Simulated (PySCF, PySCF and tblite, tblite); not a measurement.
# F2C=CFCOOCH3 (F cis to ester) (C₄H₃F₃O₂): conformers and averaged spectra, part 2 of 2

PySCF and tblite. Atoms count from 0.

## (10) Couplings, conformer 2: B3LYP/pcJ-1+pcSseg-1

What the job is given:

```
{"job": {"xc": "B3LYP", "basis": {"default": "pcSseg-1", "H": "pcJ-1", "F": "pcJ-1"}, "nuclei": ["H", "F", "P", "Si", "B"], "kind": "j"}, "charge": 0, "multiplicity": 1}
C     -2.147103     0.315233    -0.005111
O     -0.824861     0.299029     0.506605
C     -0.087562    -0.758019     0.167706
O     -0.461251    -1.664576    -0.525846
C      1.271613    -0.706382     0.747176
F      2.028795    -1.759666     0.471856
C      1.806697     0.273484     1.493474
F      1.203646     1.366384     1.848379
F      3.026327     0.220011     1.946065
H     -2.617507     1.220213     0.396563
H     -2.138688     0.343217    -1.104821
H     -2.701022    -0.579609     0.316266
```

Output:

```text
coarse grid: 11640 points
cycle   1  E = -603.7794743414  dE =  1.771e+00  |g| = 1.229e+00  |ddm| = 3.171e+00
cycle   2  E = -602.7851928219  dE =  9.943e-01  |g| = 2.567e+00  |ddm| = 2.876e+00
cycle   3  E = -604.0078348617  dE = -1.223e+00  |g| = 4.618e-01  |ddm| = 2.316e+00
cycle   4  E = -604.0407759283  dE = -3.294e-02  |g| = 2.015e-01  |ddm| = 4.187e-01
cycle   5  E = -604.0474512914  dE = -6.675e-03  |g| = 3.327e-02  |ddm| = 1.107e-01
cycle   6  E = -604.0476316121  dE = -1.803e-04  |g| = 1.383e-02  |ddm| = 2.825e-02
cycle   7  E = -604.0476603797  dE = -2.877e-05  |g| = 3.022e-03  |ddm| = 8.897e-03
cycle   8  E = -604.0476617473  dE = -1.368e-06  |g| = 8.585e-04  |ddm| = 2.571e-03
final grid: 118176 points
cycle   9  E = -604.1412957720  dE = -1.294e-04  |g| = 7.260e-03  |ddm| = 1.952e-02
cycle  10  E = -604.1412815153  dE =  1.426e-05  |g| = 1.161e-02  |ddm| = 1.112e-02
cycle  11  E = -604.1413041563  dE = -2.264e-05  |g| = 1.729e-03  |ddm| = 7.672e-03
cycle  12  E = -604.1413046469  dE = -4.906e-07  |g| = 5.771e-04  |ddm| = 1.318e-03
cycle  13  E = -604.1413046911  dE = -4.418e-08  |g| = 2.546e-04  |ddm| = 4.600e-04
cycle  14  E = -604.1413047045  dE = -1.338e-08  |g| = 2.867e-05  |ddm| = 1.760e-04
cycle  15  E = -604.1413047046  dE = -1.437e-10  |g| = 1.366e-05  |ddm| = 3.294e-05
converged SCF energy = -604.1413047046

Indirect spin-spin couplings (Hz)
  i      j    bonds     total        FC       PSO       DSO        SD
  5 F    7 F    3   -145.798   -19.784  -156.026    -1.650    31.662
  5 F    8 F    3     72.803     1.074    16.410     0.115    55.205
  5 F    9 H    5      0.981     1.002     1.076    -1.186     0.089
  5 F   10 H    5     -0.399    -0.440     0.890    -0.892     0.043
  5 F   11 H    5     -0.380    -0.427     0.873    -0.859     0.032
  7 F    8 F    2    -97.074     1.676  -107.094    -0.883     9.227
  7 F    9 H    6      0.173     0.141    -0.043     0.063     0.013
  7 F   10 H    6      0.367     0.577     0.501    -0.644    -0.067
  7 F   11 H    6      0.505     0.720     0.570    -0.717    -0.068
  8 F    9 H    6     -0.274    -0.035     0.672    -0.886    -0.026
  8 F   10 H    6      0.238     0.447     0.797    -0.951    -0.055
  8 F   11 H    6      0.192     0.397     0.814    -0.961    -0.058
  9 H   10 H    2    -11.238   -10.987     2.296    -2.547         -
  9 H   11 H    2    -11.307   -11.056     2.283    -2.534         -
 10 H   11 H    2    -13.264   -13.124     2.051    -2.191         -
```

Run time: 30 s. Hardware: 1 thread of Arm Neoverse V2, shared host; peak memory 1 GiB.

Key values: HOMO -7.65 eV, LUMO -1.61 eV; dipole 2.83 D.

## (11) The ensemble: properties at wB97X-D/pcSseg-1 in chloroform

What the job is given:

```
{"job": {"study": "conf", "smiles": "COC(=O)C(F)=C(F)F", "search": {"seed": 3840, "n_embed": 90, "ff_keep": 18, "window": 3.0, "nmax": 8, "temps": [200, 250, 298.15, 350, 400], "t_ref": 298.15, "order": 0.0005, "geom": true}, "level": {"nmr": {"xc": "wB97X-D", "basis": "pcSseg-1", "solvent": "chloroform"}, "sp": {"xc": "PBE0", "basis": "def2-TZVP", "solvent": "chloroform"}, "j": {"xc": "B3LYP", "basis": {"default": "pcSseg-1", "H": "pcJ-1", "F": "pcJ-1"}, "nuclei": ["H", "F", "P", "Si", "B"], "top": 4}}, "kind": "conf"}, "charge": 0, "multiplicity": 1}
C      2.286812    -0.329493     0.204189
O      0.947220    -0.512856     0.631436
C      0.037542     0.215605    -0.010297
O      0.280101     0.997547    -0.893106
C     -1.315577    -0.069515     0.508319
F     -1.445063    -0.974995     1.472177
C     -2.426662     0.533608     0.054404
F     -2.458323     1.434712    -0.873709
F     -3.610794     0.259871     0.520942
H      2.900144    -0.983066     0.834033
H      2.398458    -0.603980    -0.854995
H      2.595634     0.719478     0.323806
```

Output:

```text
conformer  sym    E(xTB)   E(DFT)   G(298.15 K)  weight  dipole/D
    1     Cs      0.000    0.000    0.000   0.5380    1.589
    2     Cs      0.806    0.110    0.090   0.4620    3.277

mean shielding (ppm) by class
class atoms           200 K      250 K   298.15 K      350 K      400 K
  0 C  0            131.203    131.203    131.204    131.204    131.204
  1 O  1            151.922    151.989    152.037    152.078    152.109
  2 C  2              17.51     17.508     17.507     17.507     17.506
  3 O  3            -66.362    -66.524    -66.638    -66.734    -66.809
  4 C  4             56.393     56.396     56.398       56.4     56.402
  5 F  5              387.8    387.804    387.807    387.809    387.811
  6 C  6             14.566     14.549     14.537     14.527     14.519
  7 F  7            274.339    274.309    274.288     274.27    274.256
  8 F  8             263.88    263.912    263.935    263.954    263.969
  9 H  9,10,11       27.423     27.422     27.422     27.422     27.422
```

Wall time 2.2 min (1 thread of Arm Neoverse V2, shared host). This counts the runs that the step sums up.

The search (ETKDG and KDG, MMFF94s, GFN2-xTB) embedded 90 structures, kept 2 distinct ones after the force field and 2 after xTB; 2 were carried on (window 3.0 kcal/mol at the search's own energies). Energies: PBE0/def2-TZVP in chloroform with D3(BJ).

Conformer by conformer (298 K):

| no. | group | mirror pair | ΔE xTB | ΔE DFT | ΔG | weight (%) | μ (D) | C0–O1–C2–O3 (°) | O1–C2–C4–F5 (°) | A, B, C (GHz) |
| --- | --- | --- | --- | --- | --- | --- | --- | --- | --- | --- |
| 1 | Cs | no | 0.00 | 0.00 | 0.00 | 53.8 | 1.59 | 0 | -1 | 3.34, 1.05, 0.80 |
| 2 | Cs | no | 0.81 | 0.11 | 0.09 | 46.2 | 3.28 | 0 | 178 | 2.69, 1.21, 0.84 |

Energies in kcal/mol. ΔG holds xTB vibrations and rotation, symmetry numbers and mirror pairs.

Weights (%) by temperature:

| no. | 200 K | 250 K | 298 K | 350 K | 400 K |
| --- | --- | --- | --- | --- | --- |
| 1 | 55.4 | 54.5 | 53.8 | 53.2 | 52.8 |
| 2 | 44.6 | 45.5 | 46.2 | 46.8 | 47.2 |

How the weights hang on the way they are made:

| scheme | 1 | 2 | mean μ (D) |
| --- | --- | --- | --- |
| DFT free energy | 54 | 46 | 2.37 |
| DFT energy, symmetry counted | 55 | 45 | 2.35 |
| DFT energy alone | 55 | 45 | 2.35 |
| xTB energy, symmetry counted | 80 | 20 | 1.93 |
| xTB free energy | 79 | 21 | 1.94 |
| lowest conformer only | 100 | 0 | 1.59 |
| equal weights | 50 | 50 | 2.43 |

Shifts against references run at the same level (19F CFCl3 189.5, 17O H2O 339.6, 13C TMS 185.3, 1H TMS 31.36 ppm of shielding), by class of atoms, at 298 K:

| atoms | environment | no. 1 | no. 2 | average | measured |
| --- | --- | --- | --- | --- | --- |
| C6 | β carbon of a C=C–C=O unit bonded to F | 169.9 | 171.7 | 170.7 | – |
| C2 | ester carbonyl carbon | 167.7 | 167.8 | 167.8 | – |
| C4 | α carbon of a C=C–C=O unit bonded to F | 129.0 | 128.7 | 128.9 | – |
| C0 | methyl carbon bonded to O | 54.1 | 54.0 | 54.1 | – |
| H9, H10, H11 | hydrogen on a methyl carbon bonded to O | 3.93 | 3.95 | 3.94 | – |
| O3 | ester carbonyl oxygen | 398.2 | 415.6 | 406.3 | – |
| O1 | ester alkoxy oxygen | 191.0 | 183.7 | 187.6 | – |
| F8 | vinylic fluorine | -72.9 | -76.3 | -74.5 | – |
| F7 | vinylic fluorine | -86.3 | -83.1 | -84.8 | – |
| F5 | vinylic fluorine | -198.1 | -198.6 | -198.3 | -187.1 |

Measured: G. Saielli, R. Bini, A. Bagno, Computational 19F NMR. 2. Organic compounds, RSC Adv. 2014, ESI (exp. from Berger-Braun-Kalinowski 1994 and Everett 1995).

Couplings (Hz, B3LYP/pcJ-1+pcSseg-1; one pair named for each class, the eight largest averages at most for each number of bonds), from conformers that hold 100 % of the weight:

| pair | bonds | no. 1 | no. 2 | average |
| --- | --- | --- | --- | --- |
| F7–F8 | 2 | -113.5 | -97.1 | -105.9 |
| H9–H10 | 2 | -12.0 | -11.9 | -12.0 |
| F5–F7 | 3 | -148.5 | -145.8 | -147.3 |
| F5–F8 | 3 | 71.0 | 72.8 | 71.8 |

## (12) Summary of results

What follows sums up all 2 parts.

| quantity | value |
| --- | --- |
| conformers | 2; the first in weight is no. 1 (Cs), 54 % at 298 K |
| root-mean-square dipole | 2.51 D |
| averaged 13C shifts (wB97X-D/pcSseg-1 in chloroform) | 170.7, 167.8, 128.9, 54.1 ppm |
| averaged 1H shifts (wB97X-D/pcSseg-1 in chloroform) | 3.94 ppm |
| averaged 19F shifts (wB97X-D/pcSseg-1 in chloroform) | -74.5, -84.8, -198.3 ppm |

What this shows: At 298 K conformer 1 holds 54 % of the ensemble (55 % at 200 K, 53 % at 400 K). Among conformers over 5 %, C6 differs by 1.8 ppm, while the average moves by 0.0 ppm from 200 to 400 K. Against 1 measured 19F shift the average misses by 11.2 ppm, the leading conformer alone by 11.0 ppm. Vibration is missing from the shifts, so part of that gap is not the functional's. Among vicinal couplings, F5–F7 differs most between the conformers listed (-148.5 for no. 1, -145.8 for no. 2; average -147.3 Hz).
